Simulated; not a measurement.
Runs of the program on ZrNbN2. It takes space group R-3m (No. 166, trigonal). The conventional cell has a = 3.223 Å, b = 3.223 Å, c = 15.518 Å, α = 90.00°, β = 90.00°, γ = 120.00°. Nb (site symmetry -3m) is surrounded by 6 N at 2.26 Å. Around Zr (site symmetry -3m) lie 6 N at 2.27 Å. Around N (site symmetry 3m) lie 3 Nb at 2.26 Å and 3 Zr at 2.27 Å. The cell comes from a database or a generator and needn't be the stable form of this composition.

```tsv
task	level	potentials or basis	U	cutoff (eV)	basis error allowed	gap on the mesh (eV)	pressure (GPa)	largest force (eV/Å)
band structure	PBEsol	all-electron LAPW, non-relativistic	-	275	0.002 eV/atom	-	-10.3	0.05
density of states	PBEsol+U	all-electron LAPW, scalar-relativistic	Nb d U = 6 eV, Zr d U = 6 eV	275	0.002 eV/atom	none	-5.0	0.64
density of states	PBEsol	all-electron PAW datasets made for the crystal	-	340	-	none	-12.5	0.09
density of states	PBEsol+U	all-electron LAPW, scalar-relativistic	Nb d U = 4 eV, Zr d U = 4 eV	275	0.002 eV/atom	none	-8.1	(a)
band structure	LDA	all-electron LAPW, scalar-relativistic	-	274	0.002 eV/atom	-	-17.5	0.10
density of states	PBEsol+U	all-electron LAPW, scalar-relativistic	Nb d U = 2 eV, Zr d U = 2 eV	275	0.002 eV/atom	none	(b)	0.08
single point	PBEsol	all-electron LAPW, scalar-relativistic	-	297	0.001 eV/atom	none	-12.5	0.09
```

Alike in all rows: no spin polarisation; cell as given; k mesh 10 × 10 × 10; smearing fermi-dirac 0.05 eV.

Task: Estimate the missing entries.

Result: (a) 0.32; (b) -10.5.

Caveats: U is the effective U less J, on atomic orbitals that reach past the spheres (some runs); U without spin polarisation on a metal has little footing (some runs); relativity is left out, which matters for the heavier elements (some runs); the program warned that the printed levels may be off, so bands, gaps and densities of states are rough (some runs).

A k mesh can miss the band edges, and the runs leave out spin-orbit coupling on Nb, Zr.

A gap of «none» marks a metal or a gap under the smearing width.

Not every run made on this cell is shown here.

Timing: 7 timed runs behind this (inputs of 4 atoms) needed 17 to 64 s of wall time each (median 46 s), on 2 threads of various Arm Neoverse and Intel Xeon processors. For example: LDA band structure, 21 s; PBEsol band structure, 40 s; PBEsol single point, 46 s. Launch command: `dft run input.yaml --threads 2 --pin off --max-ram 8192MiB --backend cpu --events-out ev --progress --plain --runs-dir out`. This isn't a like-for-like benchmark. The hosts were shared with other jobs. The program was a development build.
